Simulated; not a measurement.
# SiC: interstitial Cu

What does interstitial Cu do to the electrons of SiC? The defect is relaxed in a supercell and its densities are compared with the perfect crystal's.

Method: DFT PBE, scalar-relativistic, plane waves, PAW.

## (1) The system as given

Symmetry: F-43m, No. 216, cubic system. Conventional cell: a = 4.358 Å, b = 4.358 Å, c = 4.358 Å, α = 90.00°, β = 90.00°, γ = 90.00°. Around Si (site symmetry -43m) lie 4 C at 1.89 Å. C (site symmetry -43m) is surrounded by 4 Si at 1.89 Å.

Coordinates:

```cif
data_structure
_symmetry_space_group_name_H-M 'P 1'
_symmetry_Int_Tables_number 1
_cell_length_a 9.2447
_cell_length_b 9.2447
_cell_length_c 9.2447
_cell_angle_alpha 60.000
_cell_angle_beta 60.000
_cell_angle_gamma 60.000
_cell_volume 558.68
loop_
_atom_site_label
_atom_site_type_symbol
_atom_site_fract_x
_atom_site_fract_y
_atom_site_fract_z
_atom_site_occupancy
Si1 Si 0.00000 0.00000 0.00000 1
Si2 Si 0.00000 0.00000 0.33333 1
Si3 Si 0.00000 0.00000 0.66667 1
Si4 Si 0.00000 0.33333 0.00000 1
Si5 Si 0.00000 0.33333 0.33333 1
Si6 Si 0.00000 0.33333 0.66667 1
Si7 Si 0.00000 0.66667 0.00000 1
Si8 Si 0.00000 0.66667 0.33333 1
Si9 Si 0.00000 0.66667 0.66667 1
Si10 Si 0.33333 0.00000 0.00000 1
Si11 Si 0.33333 0.00000 0.33333 1
Si12 Si 0.33333 0.00000 0.66667 1
Si13 Si 0.33333 0.33333 0.00000 1
Si14 Si 0.33333 0.33333 0.33333 1
Si15 Si 0.33333 0.33333 0.66667 1
Si16 Si 0.33333 0.66667 0.00000 1
Si17 Si 0.33333 0.66667 0.33333 1
Si18 Si 0.33333 0.66667 0.66667 1
Si19 Si 0.66667 0.00000 0.00000 1
Si20 Si 0.66667 0.00000 0.33333 1
Si21 Si 0.66667 0.00000 0.66667 1
Si22 Si 0.66667 0.33333 0.00000 1
Si23 Si 0.66667 0.33333 0.33333 1
Si24 Si 0.66667 0.33333 0.66667 1
Si25 Si 0.66667 0.66667 0.00000 1
Si26 Si 0.66667 0.66667 0.33333 1
Si27 Si 0.66667 0.66667 0.66667 1
C1 C 0.08333 0.08333 0.08333 1
C2 C 0.08333 0.08333 0.41667 1
C3 C 0.08333 0.08333 0.75000 1
C4 C 0.08333 0.41667 0.08333 1
C5 C 0.08333 0.41667 0.41667 1
C6 C 0.08333 0.41667 0.75000 1
C7 C 0.08333 0.75000 0.08333 1
C8 C 0.08333 0.75000 0.41667 1
C9 C 0.08333 0.75000 0.75000 1
C10 C 0.41667 0.08333 0.08333 1
C11 C 0.41667 0.08333 0.41667 1
C12 C 0.41667 0.08333 0.75000 1
C13 C 0.41667 0.41667 0.08333 1
C14 C 0.41667 0.41667 0.41667 1
C15 C 0.41667 0.41667 0.75000 1
C16 C 0.41667 0.75000 0.08333 1
C17 C 0.41667 0.75000 0.41667 1
C18 C 0.41667 0.75000 0.75000 1
C19 C 0.75000 0.08333 0.08333 1
C20 C 0.75000 0.08333 0.41667 1
C21 C 0.75000 0.08333 0.75000 1
C22 C 0.75000 0.41667 0.08333 1
C23 C 0.75000 0.41667 0.41667 1
C24 C 0.75000 0.41667 0.75000 1
C25 C 0.75000 0.75000 0.08333 1
C26 C 0.75000 0.75000 0.41667 1
C27 C 0.75000 0.75000 0.75000 1
```

The runs take a perfect supercell of 54 atoms; the defect goes to fractional position (0.167, 0.167, 0.167).

## (2) The perfect supercell

Input file input.yaml:

```yaml
crystal:
  lattice:
    - [0.0, 6.537, 6.537]
    - [6.537, 0.0, 6.537]
    - [6.537, 6.537, 0.0]
  atoms:
    - { symbol: Si, position: [0.0, 0.0, 0.0] }
    - { symbol: Si, position: [0.0, 0.0, 0.333333] }
    - { symbol: Si, position: [0.0, 0.0, 0.666667] }
    - { symbol: Si, position: [0.0, 0.333333, 0.0] }
    - { symbol: Si, position: [0.0, 0.333333, 0.333333] }
    - { symbol: Si, position: [0.0, 0.333333, 0.666667] }
    - { symbol: Si, position: [0.0, 0.666667, 0.0] }
    - { symbol: Si, position: [0.0, 0.666667, 0.333333] }
    - { symbol: Si, position: [0.0, 0.666667, 0.666667] }
    - { symbol: Si, position: [0.333333, 0.0, 0.0] }
    - { symbol: Si, position: [0.333333, 0.0, 0.333333] }
    - { symbol: Si, position: [0.333333, 0.0, 0.666667] }
    - { symbol: Si, position: [0.333333, 0.333333, 0.0] }
    - { symbol: Si, position: [0.333333, 0.333333, 0.333333] }
    - { symbol: Si, position: [0.333333, 0.333333, 0.666667] }
    - { symbol: Si, position: [0.333333, 0.666667, 0.0] }
    - { symbol: Si, position: [0.333333, 0.666667, 0.333333] }
    - { symbol: Si, position: [0.333333, 0.666667, 0.666667] }
    - { symbol: Si, position: [0.666667, 0.0, 0.0] }
    - { symbol: Si, position: [0.666667, 0.0, 0.333333] }
    - { symbol: Si, position: [0.666667, 0.0, 0.666667] }
    - { symbol: Si, position: [0.666667, 0.333333, 0.0] }
    - { symbol: Si, position: [0.666667, 0.333333, 0.333333] }
    - { symbol: Si, position: [0.666667, 0.333333, 0.666667] }
    - { symbol: Si, position: [0.666667, 0.666667, 0.0] }
    - { symbol: Si, position: [0.666667, 0.666667, 0.333333] }
    - { symbol: Si, position: [0.666667, 0.666667, 0.666667] }
    - { symbol: C, position: [0.083333, 0.083333, 0.083333] }
    - { symbol: C, position: [0.083333, 0.083333, 0.416667] }
    - { symbol: C, position: [0.083333, 0.083333, 0.75] }
    - { symbol: C, position: [0.083333, 0.416667, 0.083333] }
    - { symbol: C, position: [0.083333, 0.416667, 0.416667] }
    - { symbol: C, position: [0.083333, 0.416667, 0.75] }
    - { symbol: C, position: [0.083333, 0.75, 0.083333] }
    - { symbol: C, position: [0.083333, 0.75, 0.416667] }
    - { symbol: C, position: [0.083333, 0.75, 0.75] }
    - { symbol: C, position: [0.416667, 0.083333, 0.083333] }
    - { symbol: C, position: [0.416667, 0.083333, 0.416667] }
    - { symbol: C, position: [0.416667, 0.083333, 0.75] }
    - { symbol: C, position: [0.416667, 0.416667, 0.083333] }
    - { symbol: C, position: [0.416667, 0.416667, 0.416667] }
    - { symbol: C, position: [0.416667, 0.416667, 0.75] }
    - { symbol: C, position: [0.416667, 0.75, 0.083333] }
    - { symbol: C, position: [0.416667, 0.75, 0.416667] }
    - { symbol: C, position: [0.416667, 0.75, 0.75] }
    - { symbol: C, position: [0.75, 0.083333, 0.083333] }
    - { symbol: C, position: [0.75, 0.083333, 0.416667] }
    - { symbol: C, position: [0.75, 0.083333, 0.75] }
    - { symbol: C, position: [0.75, 0.416667, 0.083333] }
    - { symbol: C, position: [0.75, 0.416667, 0.416667] }
    - { symbol: C, position: [0.75, 0.416667, 0.75] }
    - { symbol: C, position: [0.75, 0.75, 0.083333] }
    - { symbol: C, position: [0.75, 0.75, 0.416667] }
    - { symbol: C, position: [0.75, 0.75, 0.75] }
basis:
  ecutwfc: 420
  fft_grid_basis: typed
kpoints:
  mp_grid: { grid: [2, 2, 2] }
hamiltonian:
  xc: pbe
  pseudopotentials: { kind: paw }
scf:
  occupations: { method: gaussian, width: 0.05 }
output:
  forces: true
  stress: false
  eigenvalues: true
  bader: false
  write_density: true
  volumetric_format: npy
```

Run with:

```console
$ dft run input.yaml --threads 4 --pin off --max-ram 10240MiB --backend cpu --events-out ev --progress --plain --runs-dir out
```

The program printed, shortened:

```text
Warning: the atoms were moved onto the symmetric positions of the space group found under crystal.symmetry.tolerance 1.0e-5 (fractional; no operation is sought that the atoms, as they stand in a round, miss by more than twice it, and no atom is moved by as much as it), and the run uses [...]
Warning: RAYON_NUM_THREADS=4 ignored (pool sized by the plan → 4); use --threads N
[...]
Pseudopotentials: kind: paw
Pseudopotential: Si, paw, valence charge 4, recommended cutoff 420 eV (normal), Si.paw
Pseudopotential: C, paw, valence charge 4, recommended cutoff 420 eV (normal), C.paw
Functional definition: PBE
[...]
Crystal: 54 atoms, lattice volume = 558.683 Å³
Basis set: ecut = 420 eV, 10969 PW (Γ), exchange–correlation on 128×128×128 points (8 copies of the dense FFT grid, shifted against one another)
[...]
k-points: 3 of 8
[...]
SCF iter   1: F=—  HF=-23952.952228 eV  |F-HF|=—  |Δ(HF+E_count)|=         —  Δρ=1.66e-3  dr2=1.30e-2  ethr=1.77e-3  ⟨swp⟩=6.0  Hψ=2235  notcnv=0  defer=33
[...]
SCF iter   6: F=-23952.955833 eV  HF=-23952.955833 eV  |F-HF|=8.69e-10  |Δ(HF+E_count)|=   3.89e-7  Δρ=7.86e-7  dr2=3.58e-9  ethr=4.63e-11  ⟨swp⟩=8.0  Hψ=1464  notcnv=0
[...]
SCF converged after 6 iterations
Free energy (F): -23952.955833 eV
[...]
E sigma→0 (E₀):  -23952.955833 eV
Fermi energy:    10.163860 eV
[...]
--- Forces (eV/Å), atoms counted from 1 ---
  atom   1  Si     0.00000000    -0.00000000     0.00000000
  atom   2  Si     0.00000000    -0.00000000     0.00000000
  atom   3  Si     0.00000000    -0.00000000     0.00000000
  atom   4  Si     0.00000000    -0.00000000     0.00000000
  atom   5  Si     0.00000000    -0.00000000     0.00000000
  atom   6  Si     0.00000000    -0.00000000    -0.00000000
  atom   7  Si     0.00000000    -0.00000000     0.00000000
  atom   8  Si     0.00000000    -0.00000000     0.00000000
[...]
--- Band table (eV) ---
[...]
```

Wall time 6.5 s (4 threads of Arm Neoverse N1, shared host); peak memory 1.7 GiB.

## (3) Relaxing the defect cell


Changes to input.yaml since step 2:

```diff
@@ -7,6 +7,6 @@
     - { symbol: Si, position: [0.0, 0.0, 0.0] }
-    - { symbol: Si, position: [0.0, 0.0, 0.333333] }
+    - { symbol: Si, position: [-0.0017276657, -0.0036261036, 0.3373452948] }
     - { symbol: Si, position: [0.0, 0.0, 0.666667] }
-    - { symbol: Si, position: [0.0, 0.333333, 0.0] }
-    - { symbol: Si, position: [0.0, 0.333333, 0.333333] }
+    - { symbol: Si, position: [0.0037753089, 0.334316666, 0.0014980436] }
+    - { symbol: Si, position: [0.0021648798, 0.3304968335, 0.3324075066] }
     - { symbol: Si, position: [0.0, 0.333333, 0.666667] }
@@ -15,6 +15,6 @@
     - { symbol: Si, position: [0.0, 0.666667, 0.666667] }
-    - { symbol: Si, position: [0.333333, 0.0, 0.0] }
-    - { symbol: Si, position: [0.333333, 0.0, 0.333333] }
+    - { symbol: Si, position: [0.3321335265, -0.0021680371, -0.0046759648] }
+    - { symbol: Si, position: [0.329586439, -4.38031e-05, 0.3389752676] }
     - { symbol: Si, position: [0.333333, 0.0, 0.666667] }
-    - { symbol: Si, position: [0.333333, 0.333333, 0.0] }
+    - { symbol: Si, position: [0.3293292783, 0.332178437, -0.0007436704] }
     - { symbol: Si, position: [0.333333, 0.333333, 0.333333] }
@@ -33,6 +33,6 @@
     - { symbol: Si, position: [0.666667, 0.666667, 0.666667] }
-    - { symbol: C, position: [0.083333, 0.083333, 0.083333] }
-    - { symbol: C, position: [0.083333, 0.083333, 0.416667] }
+    - { symbol: C, position: [0.0872836607, 0.0834629505, 0.0788998063], spin: 0.5 }
+    - { symbol: C, position: [0.0773735408, 0.0823623958, 0.4160331361], spin: 0.5 }
     - { symbol: C, position: [0.083333, 0.083333, 0.75] }
-    - { symbol: C, position: [0.083333, 0.416667, 0.083333] }
+    - { symbol: C, position: [0.0900464371, 0.4197095572, 0.0778094451], spin: 0.5 }
     - { symbol: C, position: [0.083333, 0.416667, 0.416667] }
@@ -42,3 +42,3 @@
     - { symbol: C, position: [0.083333, 0.75, 0.75] }
-    - { symbol: C, position: [0.416667, 0.083333, 0.083333] }
+    - { symbol: C, position: [0.4136407973, 0.0840578779, 0.0826111345], spin: 0.5 }
     - { symbol: C, position: [0.416667, 0.083333, 0.416667] }
@@ -60,2 +60,5 @@
     - { symbol: C, position: [0.75, 0.75, 0.75] }
+    - { symbol: Cu, position: [0.1682890176, 0.1682327221, 0.1621292397], spin: 0.5 }
+magnetization:
+  spin_polarized: true
 basis:
@@ -73,5 +76,10 @@
   stress: false
-  eigenvalues: true
+  eigenvalues: false
   bader: false
-  write_density: true
+  write_density: false
   volumetric_format: npy
+  populations: true
+relax:
+  adjacent_minimum: "off"
+  max_steps: 30
+  f_tol: 0.05
```

Run with:

```console
$ dft run input.yaml --threads 4 --pin off --max-ram 10240MiB --backend cpu --events-out ev --progress --plain --runs-dir out
```

The program printed:

```text
settings of this run that can trade accuracy for cost: output.eigenvalues: false. Do not mix this run's numbers with those of runs without the same settings; the input reference describes each key
Warning: RAYON_NUM_THREADS=4 ignored (pool sized by the plan → 4); use --threads N
Engine: dft, aarch64-unknown-linux-gnu
Pseudopotentials: kind: paw
Pseudopotential: Si, paw, valence charge 4, recommended cutoff 420 eV (normal), Si.paw
Pseudopotential: C, paw, valence charge 4, recommended cutoff 420 eV (normal), C.paw
Pseudopotential: Cu, paw, valence charge 19, recommended cutoff 420 eV (normal), Cu.paw
Functional definition: PBE
  parameter kappa = 0.804
  parameter beta = 0.06672455060314922
  exchange = pbe_x(kappa = kappa, mu = beta*pi^2/3)
  correlation = pbe_c(beta = beta)
Crystal: 55 atoms, lattice volume = 558.683 Å³
Basis set: ecut = 420 eV, 10969 PW (Γ), exchange–correlation on 128×128×128 points (8 copies of the dense FFT grid, shifted against one another)
Bands: 174, of which v1, the nominal top of the filled ones, is band 118 counted from 1 (117 counted from 0)
Symmetry: 1 space group operations
Space group: P1 (ITA 1), of the structure as read, at distance tolerance 8.2e-5 Å
Magnetic group: BNS 1.1 (UNI 1), of the structure as read, at distance tolerance 8.2e-5 Å
k-points: 8
Non-local potential: Si, projectors of the file, l = 0: 2, l = 1: 2, l = 2: 2
Non-local potential: C, projectors of the file, l = 0: 2, l = 1: 2, l = 2: 1
Non-local potential: Cu, projectors of the file, l = 0: 3, l = 1: 2, l = 2: 3, l = 3: 1
PAW form: soft (Blöchl's): semilocal exchange-correlation on the pseudo side does not see the compensation charge
PAW one-centre angular grid: Si, 110 points (default); XC on 64 Gauss nodes
PAW one-centre angular grid: C, 110 points (default); XC on 64 Gauss nodes
PAW one-centre angular grid: Cu, 590 points (default); XC on 64 Gauss nodes
Initial density: superposition of atomic densities (chi_scale 0.1, normalization cell)
Starting moments: Σ|m| = 2.5 μB on 5 of 55 sites
Initial wavefunctions: pseudopotential atomic-orbital guess
Functional: x = pbe(κ = 0.804, μ = 0.2195149727645171), c = pbe(β = 0.06672455060314922)
SCF iter   1: F=—  HF=-30622.056066 eV  |F-HF|=—  |Δ(HF+E_count)|=         —  Δρ=9.22e-2 (↑9.22e-2 ↓8.76e-2)  dr2=1.99e2  dr2_m=5.62e-1  M=0.150 μB ∫|m|=0.663 μB  β_m=0.30  ethr=3.10e-3  ⟨swp⟩=5.6  Hψ=12116  notcnv=0  defer=430
preconditioner: auto → Resta (q_TF=auto, 2.362 Å⁻¹)  ε∞=4.4  [insulator: Δε(μ)=0.766 eV  Ē_g=12.791 eV  σ=0.050 eV  W_gap=0.59  n_scr=136 (ndim 8)  ℏωp=23.7 eV  f_vac=0.000  D(μ)=10.25/eV (n_scr^D=58)  ε∞_Penn≈4.4]
spin=Collinear: Resta preconditioning applied to the charge; magnetization (m = ρ↑ − ρ↓) channel mixes plain (no charge-response kernel on spin).
SCF iter   2: F=—  HF=-30587.292896 eV  |F-HF|=—  |Δ(HF+E_count)|=    3.48e1  Δρ=5.37e-2 (↑4.44e-2 ↓5.37e-2)  dr2=5.47e1  dr2_m=4.28e-1  M=0.191 μB ∫|m|=0.393 μB  β_m=0.30  ethr=3.10e-3  ⟨swp⟩=3.9  Hψ=6717  notcnv=0  defer=803
preconditioner: auto → Kerker (q_TF=auto, 2.362 Å⁻¹)  [metal: Δε(μ)=0.014 eV  Ē_g=12.622 eV  σ=0.050 eV  W_gap=0.16  n_scr=136 (ndim 8)  ℏωp=23.7 eV  f_vac=0.000  D(μ)=7.14/eV (n_scr^D=26)]
spin=Collinear: Kerker preconditioning applied to the charge; magnetization (m = ρ↑ − ρ↓) channel mixes plain (no charge-response kernel on spin).
SCF iter   3: F=—  HF=-30574.953143 eV  |F-HF|=—  |Δ(HF+E_count)|=    1.23e1  Δρ=2.83e-2 (↑2.83e-2 ↓2.65e-2)  dr2=1.68e1  dr2_m=2.01e-1  M=0.156 μB ∫|m|=0.351 μB  β_m=0.30  ethr=3.10e-3  ⟨swp⟩=3.1  Hψ=5760  notcnv=0  defer=804
SCF iter   4: F=—  HF=-30570.902292 eV  |F-HF|=—  |Δ(HF+E_count)|=    4.05e0  Δρ=1.27e-2 (↑1.27e-2 ↓1.27e-2)  dr2=2.12e0  dr2_m=1.15e-1  M=0.153 μB ∫|m|=0.285 μB  β_m=0.30  ethr=3.10e-3  ⟨swp⟩=3.6  Hψ=5122  notcnv=0  defer=759
SCF iter   5: F=—  HF=-30570.850585 eV  |F-HF|=—  |Δ(HF+E_count)|=   5.17e-2  Δρ=1.05e-2 (↑5.52e-3 ↓1.05e-2)  dr2=1.07e0  dr2_m=6.45e-2  M=0.130 μB ∫|m|=0.228 μB  β_m=0.30  ethr=9.00e-4  ⟨swp⟩=2.5  Hψ=4210  notcnv=0  defer=754
[... 135 lines left out ...]
    - { symbol: C, position: [0.07971882193400144, 0.07967411733824288, 0.4272202069846324] }
    - { symbol: C, position: [0.08340595508937523, 0.08335827804205334, 0.7496873033993438] }
    - { symbol: C, position: [0.07971172185917905, 0.42738391947716403, 0.0795342970232083] }
    - { symbol: C, position: [0.08395977750460204, 0.41782689725596567, 0.41771195472025313] }
    - { symbol: C, position: [0.08396317964010541, 0.4178383270901395, 0.746635690658384] }
    - { symbol: C, position: [0.08341594802780439, 0.7498096959334436, 0.08325488806119108] }
    - { symbol: C, position: [0.08396558576982394, 0.7467813085216142, 0.41770010265275875] }
    - { symbol: C, position: [0.08341321509586186, 0.7498154600318971, 0.7496863704610215] }
    - { symbol: C, position: [0.42741711082733963, 0.07967005434334412, 0.07952659118398214] }
    - { symbol: C, position: [0.4178768167407288, 0.08389821367924127, 0.41771952063499934] }
    - { symbol: C, position: [0.4178760665526091, 0.08390041068363019, 0.7466590594114721] }
    - { symbol: C, position: [0.41790061340535817, 0.41782070414391953, 0.08379321191936151] }
    - { symbol: C, position: [0.41665064085694264, 0.4165757638765029, 0.4164624466999431] }
    - { symbol: C, position: [0.41788461481374883, 0.4178319709198356, 0.7466560010016188] }
    - { symbol: C, position: [0.4178945745312712, 0.7467758500975279, 0.08379725202973987] }
    - { symbol: C, position: [0.4178768875788614, 0.7467743323488001, 0.4177110419456942] }
    - { symbol: C, position: [0.41665543036793906, 0.7499033816725384, 0.7498081372637745] }
    - { symbol: C, position: [0.7498644468516608, 0.08335492366183461, 0.08325049947460328] }
    - { symbol: C, position: [0.7468262529447036, 0.08390153121689986, 0.4177106415415798] }
    - { symbol: C, position: [0.7498721205960078, 0.08336330122297753, 0.7496749041508501] }
    - { symbol: C, position: [0.7468502943653655, 0.41782894203912313, 0.0837868191088158] }
    - { symbol: C, position: [0.7468227960102447, 0.41783423650474544, 0.41771661752036426] }
    - { symbol: C, position: [0.7499656740903436, 0.4166128180696501, 0.7497970603254515] }
    - { symbol: C, position: [0.7498716558943279, 0.749808182641825, 0.08324826827431786] }
    - { symbol: C, position: [0.7499552322721466, 0.7498971877423897, 0.4165181894424268] }
    - { symbol: C, position: [0.7499655335399984, 0.7499031929881821, 0.7497956884016672] }
    - { symbol: Cu, position: [0.16662973566912478, 0.16662919779441995, 0.1664580255378234] }
--- Löwdin populations: 55 sites ---
  site symbol       q [e]    m [muB]
     0     Si      2.9301     0.0002
     1     Si      3.0170     0.0001
     2     Si      2.9301     0.0002
     3     Si      3.0171     0.0001
     4     Si      3.0171     0.0001
     5     Si      2.9429     0.0001
     6     Si      2.9301     0.0002
     7     Si      2.9429     0.0001
     8     Si      2.9429     0.0001
     9     Si      3.0170     0.0001
    10     Si      3.0171     0.0001
    11     Si      2.9429     0.0001
    12     Si      3.0171     0.0001
    13     Si      2.9361     0.0001
    14     Si      2.9361     0.0001
    15     Si      2.9429     0.0001
    16     Si      2.9361     0.0001
    17     Si      2.9429     0.0001
    18     Si      2.9301     0.0002
    19     Si      2.9429     0.0001
    20     Si      2.9429     0.0001
    21     Si      2.9429     0.0001
    22     Si      2.9361     0.0001
    23     Si      2.9429     0.0001
    24     Si      2.9429     0.0001
    25     Si      2.9429     0.0001
    26     Si      2.9525     0.0001
    27      C      5.0064     0.0001
    28      C      5.0064     0.0001
    29      C      4.9889     0.0000
    30      C      5.0064     0.0001
    31      C      4.9876    -0.0000
    32      C      4.9876    -0.0000
    33      C      4.9889     0.0000
    34      C      4.9876    -0.0000
    35      C      4.9889     0.0000
    36      C      5.0063     0.0001
    37      C      4.9876    -0.0000
    38      C      4.9876    -0.0000
    39      C      4.9876    -0.0000
    40      C      4.9834     0.0001
    41      C      4.9876    -0.0000
    42      C      4.9876    -0.0000
    43      C      4.9876    -0.0000
    44      C      4.9850     0.0001
    45      C      4.9889     0.0000
    46      C      4.9876    -0.0000
    47      C      4.9888     0.0000
    48      C      4.9877    -0.0000
    49      C      4.9876    -0.0000
    50      C      4.9850     0.0001
    51      C      4.9889     0.0000
    52      C      4.9850     0.0001
    53      C      4.9850     0.0001
    54     Cu     18.0547     0.0000
  spilling = 0.010115 (of n_electrons = 235.000000)
settings of this run that can trade accuracy for cost: output.eigenvalues: false. Do not mix this run's numbers with those of runs without the same settings; the input reference describes each key
```

Wall time 3.7 min (4 threads of Arm Neoverse N1, shared host); peak memory 3.1 GiB.

| step | energy from step 1 (eV) | largest force component (eV/Å) |
| --- | --- | --- |
| 1 | 0.000 | 5.761 |
| 2 | -1.559 | 2.670 |
| 3 | -2.058 | 0.104 |
| 4 | -2.063 | 0.019 |

(Part 1 of 3 ends here.)
